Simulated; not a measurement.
# AlO2: biaxial strain in the a-b plane, part 2 of 4

How does AlO2 answer biaxial strain in the a-b plane between -4 and +4 %? At each strain the length and tilt of c and the atoms relax, within the symmetry that is left.

DFT PBEsol, scalar-relativistic, plane waves, PAW. Earlier steps stand in the parts before.

## Step 3: At +2.0 %

File input.yaml:

```yaml
crystal:
  lattice:
    - [9.4456221717, 0.0, 0.0]
    - [0.0, 2.9402273873, 0.0]
    - [0.0, 0.0, 4.7312783509]
  atoms:
    - { symbol: Al, position: [0.1615684719, 0.25, 0.9539243499] }
    - { symbol: Al, position: [0.8384315281, 0.75, 0.0460756501] }
    - { symbol: Al, position: [0.3384315281, 0.75, 0.4539243499] }
    - { symbol: Al, position: [0.6615684719, 0.25, 0.5460756501] }
    - { symbol: O, position: [0.7732382917, 0.25, 0.2384838013] }
    - { symbol: O, position: [0.2267617083, 0.75, 0.7615161987] }
    - { symbol: O, position: [0.7267617083, 0.75, 0.7384838013] }
    - { symbol: O, position: [0.2732382917, 0.25, 0.2615161987] }
    - { symbol: O, position: [0.9651679411, 0.25, 0.8468079965], spin: 0.9 }
    - { symbol: O, position: [0.0348320589, 0.75, 0.1531920035], spin: 0.9 }
    - { symbol: O, position: [0.5348320589, 0.75, 0.3468079965], spin: 0.9 }
    - { symbol: O, position: [0.4651679411, 0.25, 0.6531920035], spin: 0.9 }
basis:
  ecutwfc: 420
kpoints:
  mp_grid: { grid: [4, 12, 8] }
hamiltonian:
  xc: pbesol
scf:
  occupations: { method: gaussian, width: 0.1 }
output:
  forces: true
  stress: true
  eigenvalues: true
  populations: true
magnetization:
  spin_polarized: true
relax:
  adjacent_minimum: "off"
  f_tol: 0.008
  max_steps: 40
  cell: { stress_tol: 0.015, fix: [a, b, gamma] }
```

Started as:

```
> dft run input.yaml --threads 2 --pin off --max-ram 5120MiB --backend cpu --events-out ev --progress --plain --runs-dir out
```

Standard output:

```text
Warning: RAYON_NUM_THREADS=2 ignored (pool sized by the plan → 2); use --threads N
Engine: dft, x86_64-unknown-linux-gnu
Pseudopotentials: kind: paw
Pseudopotential: Al, paw, valence charge 3, recommended cutoff 420 eV (normal), Al.paw
Pseudopotential: O, paw, valence charge 6, recommended cutoff 420 eV (normal), O.paw
Functional definition: PBEsol
  exchange = pbesol_x
  correlation = pbesol_c
Crystal: 12 atoms, lattice volume = 131.398 Å³
Basis set: ecut = 420 eV, 2557 PW (Γ), exchange–correlation on 128×40×64 points (8 copies of the dense FFT grid, shifted against one another)
Bands: 44, of which v1, the nominal top of the filled ones, is band 30 counted from 1 (29 counted from 0)
Symmetry: 8 space group operations
Space group: Pnma (ITA 62), of the structure as read, at distance tolerance 5.1e-5 Å
Magnetic group: BNS 62.441 (UNI 539), of the structure as read, at distance tolerance 5.1e-5 Å
k-points: 105 of 384
Non-local potential: Al, projectors of the file, l = 0: 2, l = 1: 2, l = 2: 1
Non-local potential: O, projectors of the file, l = 0: 2, l = 1: 2, l = 2: 1
PAW form: soft (Blöchl's): semilocal exchange-correlation on the pseudo side does not see the compensation charge
PAW frozen core: Al, regenerated for the run's functional, and the local potential with it (the file was generated under x = pbe(κ = 0.804, μ = 0.2195149727645171), c = pbe(β = 0.06672455060314922))
PAW frozen core: O, regenerated for the run's functional, and the local potential with it (the file was generated under x = pbe(κ = 0.804, μ = 0.2195149727645171), c = pbe(β = 0.06672455060314922))
PAW one-centre angular grid: Al, 110 points (default); XC on 64 Gauss nodes
PAW one-centre angular grid: O, 110 points (default); XC on 64 Gauss nodes
Initial density: superposition of atomic densities (chi_scale 0.1, normalization cell, long waves kept (reshape's long-wave potential 0.04 eV rms))
Starting moments: Σ|m| = 3.6 μB on 4 of 12 sites
Initial wavefunctions: pseudopotential atomic-orbital guess
Functional: x = pbesol(κ = 0.804, μ = 0.12345679012345678), c = pbesol(β = 0.046)
SCF iter   1: F=—  HF=-6594.888910 eV  |F-HF|=—  |Δ(HF+E_count)|=         —  Δρ=6.48e-2 (↑5.52e-2 ↓6.48e-2)  dr2=1.63e1  dr2_m=7.84e-1  M=4.000 μB ∫|m|=4.086 μB  β_m=1.00  ethr=3.10e-3  ⟨swp⟩=6.8  Hψ=42555  notcnv=0  defer=66
preconditioner: auto → Resta (q_TF=auto, 2.394 Å⁻¹)  ε∞=3.3  [insulator: Δε(μ)=0.400 eV  Ē_g=16.527 eV  σ=0.100 eV  W_gap=0.99  n_scr=22 (ndim 8)  ℏωp=25.1 eV  f_vac=0.014  D(μ)=0.01/eV (n_scr^D=0)  ε∞_Penn≈3.3]
spin=Collinear: Resta preconditioning applied to the charge; magnetization (m = ρ↑ − ρ↓) channel mixes plain (no charge-response kernel on spin).
SCF iter   2: F=—  HF=-6591.439419 eV  |F-HF|=—  |Δ(HF+E_count)|=    3.45e0  Δρ=2.60e-2 (↑2.60e-2 ↓2.56e-2)  dr2=3.70e0  dr2_m=9.12e-3  M=4.000 μB ∫|m|=4.136 μB  β_m=1.00  ethr=3.10e-3  ⟨swp⟩=2.5  Hψ=18727  notcnv=0  defer=1719
SCF iter   3: F=—  HF=-6590.623793 eV  |F-HF|=—  |Δ(HF+E_count)|=   8.16e-1  Δρ=1.64e-2 (↑1.51e-2 ↓1.64e-2)  dr2=6.34e-1  dr2_m=8.81e-3  M=4.000 μB ∫|m|=4.151 μB  β_m=0.30  ethr=3.10e-3  ⟨swp⟩=2.5  Hψ=16142  notcnv=0  defer=1848
SCF iter   4: F=—  HF=-6590.551550 eV  |F-HF|=—  |Δ(HF+E_count)|=   7.22e-2  Δρ=6.20e-3 (↑6.20e-3 ↓4.15e-3)  dr2=1.57e-1  dr2_m=2.83e-3  M=4.000 μB ∫|m|=4.154 μB  β_m=1.00  ethr=1.06e-3  ⟨swp⟩=2.4  Hψ=13846  notcnv=0  defer=1848
SCF iter   5: F=—  HF=-6590.560453 eV  |F-HF|=—  |Δ(HF+E_count)|=   8.90e-3  Δρ=2.78e-3 (↑2.78e-3 ↓2.21e-3)  dr2=2.32e-2  dr2_m=1.26e-3  M=4.000 μB ∫|m|=4.164 μB  β_m=0.30  ethr=2.62e-4  ⟨swp⟩=2.7  Hψ=12041  notcnv=0  defer=1847
SCF iter   6: F=—  HF=-6590.578464 eV  |F-HF|=—  |Δ(HF+E_count)|=   1.80e-2  Δρ=1.70e-3 (↑1.42e-3 ↓1.70e-3)  dr2=3.60e-3  dr2_m=1.65e-3  M=4.000 μB ∫|m|=4.166 μB  β_m=0.30  ethr=3.87e-5  ⟨swp⟩=2.9  Hψ=14743  notcnv=0  defer=1664
Mixer restart at iter 6: flushing history
spin-set hold released at iteration 6 (site moments contracting): the magnetisation degrees of freedom join the quasi-Newton model from the next iteration; the mixer history was flushed
SCF iter   7: F=—  HF=-6590.586889 eV  |F-HF|=—  |Δ(HF+E_count)|=   8.42e-3  Δρ=1.21e-3 (↑1.07e-3 ↓1.21e-3)  dr2=2.25e-3  dr2_m=8.73e-4  M=4.000 μB ∫|m|=4.168 μB  β_m=0.65  ethr=5.99e-6  ⟨swp⟩=1.2  Hψ=8279  notcnv=0  defer=1612
SCF iter   8: F=—  HF=-6590.596612 eV  |F-HF|=—  |Δ(HF+E_count)|=   9.72e-3  Δρ=2.17e-4 (↑1.58e-4 ↓2.17e-4)  dr2=1.88e-4  dr2_m=1.90e-5  M=4.000 μB ∫|m|=4.176 μB  β_m=0.79  ethr=3.74e-6  ⟨swp⟩=2.1  Hψ=13338  notcnv=0  defer=1612
SCF iter   9: F=—  HF=-6590.596812 eV  |F-HF|=—  |Δ(HF+E_count)|=   2.00e-4  Δρ=1.75e-4 (↑1.30e-4 ↓1.75e-4)  dr2=1.31e-4  dr2_m=2.35e-6  M=4.000 μB ∫|m|=4.178 μB  β_m=0.73  ethr=3.13e-7  ⟨swp⟩=2.0  Hψ=13031  notcnv=0  defer=1606
SCF iter  10: F=—  HF=-6590.596836 eV  |F-HF|=—  |Δ(HF+E_count)|=   2.37e-5  Δρ=6.05e-5 (↑4.80e-5 ↓6.05e-5)  dr2=1.12e-5  dr2_m=6.04e-7  M=4.000 μB ∫|m|=4.178 μB  β_m=0.66  ethr=2.18e-7  ⟨swp⟩=2.0  Hψ=11868  notcnv=0  defer=1606
SCF iter  11: F=—  HF=-6590.596908 eV  |F-HF|=—  |Δ(HF+E_count)|=   7.16e-5  Δρ=1.85e-5 (↑1.15e-5 ↓1.85e-5)  dr2=5.00e-7  dr2_m=1.92e-7  M=4.000 μB ∫|m|=4.178 μB  β_m=0.77  ethr=1.87e-8  ⟨swp⟩=2.0  Hψ=13121  notcnv=0  defer=1598
SCF iter  12: F=—  HF=-6590.596908 eV  |F-HF|=—  |Δ(HF+E_count)|=   6.76e-7  Δρ=8.74e-6 (↑8.74e-6 ↓4.34e-6)  dr2=6.00e-8  dr2_m=3.65e-8  M=4.000 μB ∫|m|=4.178 μB  β_m=0.85  ethr=1.67e-10  ⟨swp⟩=13.5  Hψ=51357  notcnv=0
iter 13 did not close the SCF: its close was put off until two iterations running show no level that it waits for move by more than its bar (scf_convergence_deferred on its scf_iter line)
SCF iter  13: F=-6590.596908 eV  HF=-6590.596908 eV  |F-HF|=6.16e-10  |Δ(HF+E_count)|=   7.22e-8  Δρ=1.43e-6 (↑8.47e-7 ↓1.43e-6)  dr2=2.48e-9  dr2_m=1.15e-9  M=4.000 μB ∫|m|=4.178 μB  β_m=0.92  ethr=1.00e-10  ⟨swp⟩=4.6  Hψ=29634  notcnv=0
SCF iter  14: F=-6590.596908 eV  HF=-6590.596908 eV  |F-HF|=1.64e-11  |Δ(HF+E_count)|=   2.14e-9  Δρ=1.19e-7 (↑1.19e-7 ↓1.16e-7)  dr2=1.54e-11  dr2_m=1.18e-11  M=4.000 μB ∫|m|=4.178 μB  ethr=4.14e-12  ⟨swp⟩=1.2  Hψ=23358  notcnv=0
SCF 1 converged in 14 iterations: F = -6590.596908 eV  dr2 = 1.54e-11
relax step   1: F+E_penalty+E_count = -6590.59690850 eV  Δ(F+E_penalty+E_count) = +0.000e0 eV  max|allowed force component| = 2.640e-1 eV/Å  Δτ_max = 0.0000 Å  P = -4.710 GPa  Ω = 131.398 Å³  fix = [a, b, gamma]  reactions: a -5.901, b -7.287 GPa  (14 SCF iters, dr2 threshold 1.00e-7 eV, accepted)
[... from here on, the SCF cycles and remarks between the steps are left out ...]
relax step   2: F+E_penalty+E_count = -6590.61055549 eV  Δ(F+E_penalty+E_count) = -1.365e-2 eV  max|allowed force component| = 2.093e-1 eV/Å  Δτ_max = 0.0055 Å  P = -4.123 GPa  Ω = 130.909 Å³  energy of the carried Pulay correction = +2.447e-3 eV  fix = [a, b, gamma]  reactions: a -5.276, b -6.772 GPa  (6 SCF iters, dr2 threshold 1.20e-6 eV, accepted)
relax step   3: F+E_penalty+E_count = -6590.62950076 eV  Δ(F+E_penalty+E_count) = -1.895e-2 eV  max|allowed force component| = 8.344e-2 eV/Å  Δτ_max = 0.0237 Å  P = -3.208 GPa  Ω = 130.173 Å³  energy of the carried Pulay correction = +6.144e-3 eV  fix = [a, b, gamma]  reactions: a -3.950, b -5.524 GPa  (7 SCF iters, dr2 threshold 1.20e-6 eV, accepted)
relax step   4: F+E_penalty+E_count = -6590.63192230 eV  Δ(F+E_penalty+E_count) = -2.422e-3 eV  max|allowed force component| = 4.144e-2 eV/Å  Δτ_max = 0.0054 Å  P = -2.937 GPa  Ω = 129.958 Å³  energy of the carried Pulay correction = +7.229e-3 eV  fix = [a, b, gamma]  reactions: a -3.882, b -5.197 GPa  (6 SCF iters, dr2 threshold 4.35e-7 eV, accepted)
relax step   5: F+E_penalty+E_count = -6590.63145579 eV  Δ(F+E_penalty+E_count) = +4.665e-4 eV  max|allowed force component| = 2.059e-2 eV/Å  Δτ_max = 0.0042 Å  P = -3.080 GPa  Ω = 130.190 Å³  energy of the carried Pulay correction = +6.060e-3 eV  fix = [a, b, gamma]  reactions: a -4.095, b -5.112 GPa  (5 SCF iters, dr2 threshold 1.80e-7 eV, accepted)
relax step   6: F+E_penalty+E_count = -6590.63142060 eV  Δ(F+E_penalty+E_count) = +3.518e-5 eV  max|allowed force component| = 8.061e-3 eV/Å  Δτ_max = 0.0037 Å  P = -3.032 GPa  Ω = 130.218 Å³  energy of the carried Pulay correction = +5.919e-3 eV  fix = [a, b, gamma]  reactions: a -4.069, b -5.063 GPa  (7 SCF iters, dr2 threshold 2.65e-8 eV, accepted)
relax step   7: F+E_penalty+E_count = -6590.63130324 eV  Δ(F+E_penalty+E_count) = +1.174e-4 eV  max|allowed force component| = 8.579e-4 eV/Å  Δτ_max = 0.0037 Å  P = -3.049 GPa  Ω = 130.250 Å³  energy of the carried Pulay correction = +5.758e-3 eV  fix = [a, b, gamma]  reactions: a -4.080, b -5.069 GPa  (7 SCF iters, dr2 threshold 4.06e-9 eV, accepted)
relax step   8: F+E_penalty+E_count = -6590.62608320 eV  Δ(F+E_penalty+E_count) = +5.220e-3 eV  max|allowed force component| = 8.805e-4 eV/Å  Δτ_max = 0.0000 Å  P = -3.126 GPa  Ω = 130.250 Å³  fix = [a, b, gamma]  reactions: a -4.084, b -5.155 GPa  stress off target by 1.41e-1 GPa on what of the cell is left free  SCF on the basis re-selected at this cell (its energy is not comparable with the rows above)  (6 SCF iters)
relax step   9: F+E_penalty+E_count = -6590.62674048 eV  Δ(F+E_penalty+E_count) = -6.573e-4 eV  max|allowed force component| = 1.033e-3 eV/Å  Δτ_max = 0.0016 Å  P = -3.032 GPa  Ω = 130.128 Å³  energy of the carried Pulay correction = +6.025e-4 eV  fix = [a, b, gamma]  reactions: a -3.999, b -5.100 GPa  (6 SCF iters, dr2 threshold 4.95e-8 eV, accepted)
relax step  10: F+E_penalty+E_count = -6590.62609894 eV  Δ(F+E_penalty+E_count) = +6.415e-4 eV  max|allowed force component| = 1.066e-3 eV/Å  Δτ_max = 0.0000 Å  P = -3.036 GPa  Ω = 130.128 Å³  fix = [a, b, gamma]  reactions: a -4.000, b -5.100 GPa  stress off target by 8.84e-3 GPa on what of the cell is left free  SCF on the basis re-selected at this cell (its energy is not comparable with the rows above)  (7 SCF iters)
basis re-selected at this cell: Δ(F+E_penalty+E_count) = +6.415e-4 eV, ΔP = -0.004 GPa vs the last step (what re-selecting the basis moved, of the pressure what is left beyond the Pulay correction that the steps carried, after the strain that the cell walked since its last selection, with what the two solves' SCF thresholds leave and, on support functions, any second-order correction that the steps lacked; it is no measure of the basis error at this ecutwfc). This SCF's stress stands 8.84e-3 GPa from its target on what of the cell is left free (relax.cell.stress_tol is 1.50e-2 GPa) and its largest allowed force component is 1.07e-3 eV/Å (relax.f_tol is 8.00e-3 eV/Å): within both
SCF converged after 7 iterations
Magnetization: 4.0000 μB (32.0000 up, 28.0000 down)
Absolute magnetization: 4.1770 μB (∫|ρ↑−ρ↓|, with the PAW one-centre terms)
Spin contamination: 0.0161 ħ² per cell (⟨S²⟩ above its minimum at these occupations)
Per-site moments (μB) at R_I (Å): [(-0.004149015444108316, 0.7438648881999118), (-0.004149015444108147, 0.7438648881999114), (-0.004149015444108167, 0.7438648881999113), (-0.004149015444108283, 0.7438648881999118), (0.0524726145273321, 0.7438648881999118), (0.05247261452733201, 0.7438648881999113), (0.05247261452733209, 0.7438648881999114), (0.05247261452733216, 0.7438648881999118), (0.8313308400878853, 0.778380837638749), (0.8313308400878858, 0.7783808376387503), (0.831330840087886, 0.7783808376387501), (0.8313308400878862, 0.7783808376387505)]
Free energy (F): -6590.626099 eV
Harris-Foulkes:  -6590.626099 eV  (|F-HF|=0.00e0)
Internal energy: -6590.625401 eV  (E = F + TS)
E sigma→0 (E₀):  -6590.625750 eV
Entropy (-TS):   -0.000697 eV (-0.058 meV/atom)
Fermi energy:    4.455658 eV
--- Per-component energies (eV) ---
  E_band       = -150.916019
  E_kinetic    = 1501.065080
  E_local      = -3241.664401  (includes V_loc(G=0)·N_el)
  E_nonlocal   = 426.913988
  E_hartree    = 1164.492962
  E_xc         = -741.086267
  E_vxc        = -865.374257  (∫ρ·V_xc dr)
  E_paw        = -3038.327235  (= ΣΔE_a)
  E_vpaw       = -300.861778  (= ΣTr[D̂ρ^β])
  E_aug_tail   = 0.019433  (compensation charges beyond the density's cutoff)
  E_ewald      = -2662.397820
  E_core_change = 0.358859  (= ΣΔE_core)
  E_smearing   = -0.000697  (= −TS)
  E_closure    = -0.000000  (closes the sum)
  Σ components = -6590.626099   (vs F -6590.626099, Δ=0.00e0)
--- Forces (eV/Å), atoms counted from 1 ---
  atom   1  Al    -0.00011175    -0.00000000     0.00001957
  atom   2  Al     0.00011175     0.00000000    -0.00001957
  atom   3  Al     0.00011175    -0.00000000     0.00001957
  atom   4  Al    -0.00011175     0.00000000    -0.00001957
  atom   5  O     -0.00026642    -0.00000000     0.00084864
  atom   6  O      0.00026642     0.00000000    -0.00084864
  atom   7  O      0.00026642    -0.00000000     0.00084864
  atom   8  O     -0.00026642     0.00000000    -0.00084864
  atom   9  O      0.00012424    -0.00000000    -0.00106566
  atom  10  O     -0.00012424     0.00000000     0.00106566
  atom  11  O     -0.00012424    -0.00000000    -0.00106566
  atom  12  O      0.00012424     0.00000000     0.00106566
  max |Σ_I F_I| component: 4.34e-19 eV/Å
--- Stress (GPa, compression-positive) ---
       -3.999733      -0.000000      -0.000000
       -0.000000      -5.100121      -0.000000
       -0.000000      -0.000000      -0.008836
  P = ⅓ Tr σ = -3.0362 GPa (-30.362 kbar)
--- Band table (eV; the first three rows and the last of 210) ---
  k-point 0 ↑: bands = ["-15.5378", "-15.3185", "-13.7356", "-13.2644", "-12.6344", "-12.3975", "-12.3581", "-12.2480", "-2.8385", "-1.4655", "-0.8643", "-0.3689", "-0.1325", "0.1941", "0.2414", "0.3924", "1.1082", "1.1112", "1.6722", "1.7698", "1.9194", "1.9356", "1.9417", "2.5140", "2.6619", "2.6626", "3.0719", "3.1080", "3.1380", "3.2642", "3.8815", "4.1950", "9.7360", "11.6477", "12.6990", "12.9006", "13.8056", "14.3863", "14.4232", "14.7546", "14.9650", "16.3994", "16.8400", "17.0505"]
[... 3 lines left out ...]
--- Relaxed structure (8 steps of the walk, 8 accepted, 2 SCFs on fresh bases) ---
  F+E_penalty+E_count = -6590.62609894 eV   max|allowed force component| = 1.066e-3 eV/Å   (the final SCF, on the basis selected at the relaxed cell)
  cell:  # Å, volume = 130.1276 Å³
    - [9.4456221717, 0.0, 0.0]
    - [0.0, 2.9402273873, 0.0]
    - [0.0, 0.0, 4.685520177222339]
  atoms:
    - { symbol: Al, position: [0.16138858054817312, 0.24999999999999997, 0.9497355231803608] }
    - { symbol: Al, position: [0.8386114194518268, 0.75, 0.05026447681963925] }
    - { symbol: Al, position: [0.3386114194518269, 0.75, 0.44973552318036086] }
    - { symbol: Al, position: [0.6613885805481733, 0.24999999999999997, 0.5502644768196394] }
    - { symbol: O, position: [0.7737417754977508, 0.24999999999999997, 0.23909919858985476] }
    - { symbol: O, position: [0.22625822450224933, 0.75, 0.7609008014101452] }
    - { symbol: O, position: [0.7262582245022493, 0.75, 0.739099198589855] }
    - { symbol: O, position: [0.27374177549775075, 0.24999999999999997, 0.26090080141014527] }
    - { symbol: O, position: [0.9684812458072006, 0.24999999999999997, 0.8450598382977685] }
    - { symbol: O, position: [0.031518754192799654, 0.75, 0.1549401617022314] }
    - { symbol: O, position: [0.5315187541927996, 0.75, 0.34505983829776854] }
    - { symbol: O, position: [0.46848124580720046, 0.24999999999999997, 0.6549401617022313] }
--- Löwdin populations: 12 sites ---
  site symbol       q [e]    m [muB]
     0     Al      1.7006    -0.0373
     1     Al      1.7006    -0.0373
     2     Al      1.7006    -0.0373
     3     Al      1.7006    -0.0373
     4      O      6.8061     0.0622
     5      O      6.8061     0.0622
     6      O      6.8061     0.0622
     7      O      6.8061     0.0622
     8      O      6.3857     0.9795
     9      O      6.3857     0.9795
    10      O      6.3857     0.9795
    11      O      6.3857     0.9795
  spilling = 0.007170 (of n_electrons = 60.000000)
```

It took 4.5 min on 2 threads of AMD EPYC 7R32 (Zen 2), shared host; peak memory 1 GiB.

Step by step:

| step | energy from step 1 (eV/cell) | largest force component (eV/Å) | pressure (GPa) | volume (Å³) |
| --- | --- | --- | --- | --- |
| 1 | 0.0000 | 0.2640 | -4.71 | 131.40 |
| 2 | -0.0136 | 0.2093 | -4.12 | 130.91 |
| 3 | -0.0326 | 0.0834 | -3.21 | 130.17 |
| 4 | -0.0350 | 0.0414 | -2.94 | 129.96 |
| 5 | -0.0345 | 0.0206 | -3.08 | 130.19 |
| 6 | -0.0345 | 0.0081 | -3.03 | 130.22 |
| 7 | -0.0344 | 0.0009 | -3.05 | 130.25 |
| 8 | -0.0292 | 0.0009 | -3.13 | 130.25 |
| 9 | -0.0298 | 0.0010 | -3.03 | 130.13 |
| 10 | -0.0292 | 0.0011 | -3.04 | 130.13 |

Step 1 is the start. Steps 8, 10 each repeat the geometry before them on a plane-wave basis chosen anew, so the energy can jump there without any move.

|  | before | after | change |
| --- | --- | --- | --- |
| a (Å) | 9.446 | 9.446 | 0.0 % |
| b (Å) | 2.940 | 2.940 | 0.0 % |
| c (Å) | 4.731 | 4.686 | -1.0 % |
| volume (Å³/atom) | 10.95 | 10.84 | -1.0 % |
| shortest distance (Å) | 1.797 | 1.803 | +0.3 % |
| space group (0.01 Å) | Pnma | Pnma | same |

Forces and stress were held to the start's 8 operations: a distortion of lower symmetry was not tested.

By site:

```tsv
atom	moment in the atom's sphere (μB)	Löwdin electrons
Al1	0.00	1.70
Al2	0.00	1.70
Al3	0.00	1.70
Al4	0.00	1.70
O5	0.05	6.81
O6	0.05	6.81
O7	0.05	6.81
O8	0.05	6.81
O9	0.83	6.39
O10	0.83	6.39
O11	0.83	6.39
O12	0.83	6.39
```

The Löwdin counts miss 0.43 of the 60 electrons, which the atomic orbitals do not span, so they are no charges.

## Step 4: The gap over the whole zone at +2.0 %

File input.yaml:

```yaml
crystal:
  lattice:
    - [9.4456221717, 0.0, 0.0]
    - [0.0, 2.9402273873, 0.0]
    - [0.0, 0.0, 4.6855201772]
  atoms:
    - { symbol: Al, position: [0.1613885805, 0.25, 0.9497355232] }
    - { symbol: Al, position: [0.8386114195, 0.75, 0.0502644768] }
    - { symbol: Al, position: [0.3386114195, 0.75, 0.4497355232] }
    - { symbol: Al, position: [0.6613885805, 0.25, 0.5502644768] }
    - { symbol: O, position: [0.7737417755, 0.25, 0.2390991986] }
    - { symbol: O, position: [0.2262582245, 0.75, 0.7609008014] }
    - { symbol: O, position: [0.7262582245, 0.75, 0.7390991986] }
    - { symbol: O, position: [0.2737417755, 0.25, 0.2609008014] }
    - { symbol: O, position: [0.9684812458, 0.25, 0.8450598383], spin: 0.91 }
    - { symbol: O, position: [0.0315187542, 0.75, 0.1549401617], spin: 0.91 }
    - { symbol: O, position: [0.5315187542, 0.75, 0.3450598383], spin: 0.91 }
    - { symbol: O, position: [0.4684812458, 0.25, 0.6549401617], spin: 0.91 }
basis:
  ecutwfc: 420
kpoints:
  mp_grid: { grid: [4, 12, 8] }
  band_path: { path: [VBM, CBM], npoints: 2 }
hamiltonian:
  xc: pbesol
scf:
  occupations: { method: gaussian, width: 0.1 }
output:
  forces: true
  stress: true
  eigenvalues: true
  populations: true
magnetization:
  spin_polarized: true
checkpoint:
  read: start.run
  write: ck
  compress: false
  write_wavefunctions: false
  write_every: 100000
```

Started as:

```
> dft run input.yaml --threads 2 --pin off --max-ram 5120MiB --backend cpu --events-out ev --progress --plain --runs-dir out
```

Standard output (excerpt; [...] marks lines left out):

```text
Warning: checkpoint.read: spin seed differs: saved 0ccb7c4aaa97…, current 67abfcd73689…; the loaded state replaces the seed-built initial guess (but the starting_ns of a DFT+U solve that opens without the state's occupation matrices), so the run may converge into the producing seed's [...]
Warning: RAYON_NUM_THREADS=2 ignored (pool sized by the plan → 2); use --threads N
[...]
Pseudopotentials: kind: paw
Pseudopotential: Al, paw, valence charge 3, recommended cutoff 420 eV (normal), Al.paw
Pseudopotential: O, paw, valence charge 6, recommended cutoff 420 eV (normal), O.paw
[...]
       -0.000000      -0.000000      -0.008842
  P = ⅓ Tr σ = -3.0362 GPa (-30.362 kbar)
--- Band table (eV; the first three rows and the last of 210) ---
[...]
--- Löwdin populations: 12 sites ---
  site symbol       q [e]    m [muB]
     0     Al      1.7006    -0.0373
     1     Al      1.7006    -0.0373
     2     Al      1.7006    -0.0373
     3     Al      1.7006    -0.0373
     4      O      6.8061     0.0622
     5      O      6.8061     0.0622
     6      O      6.8061     0.0622
     7      O      6.8061     0.0622
     8      O      6.3857     0.9795
     9      O      6.3857     0.9795
    10      O      6.3857     0.9795
    11      O      6.3857     0.9795
  spilling = 0.007170 (of n_electrons = 60.000000)
```

Wall time 55 s (2 threads of AMD EPYC 7R32 (Zen 2), shared host); peak memory 1 GiB.

start.run is the saved state of the run that this one goes on from.

The edges found: valence top at (0.000, 0.000, 0.000), conduction bottom at (0.000, 0.276, 0.000), gap 0.064 eV.

(Continued in part 3 of 4.)
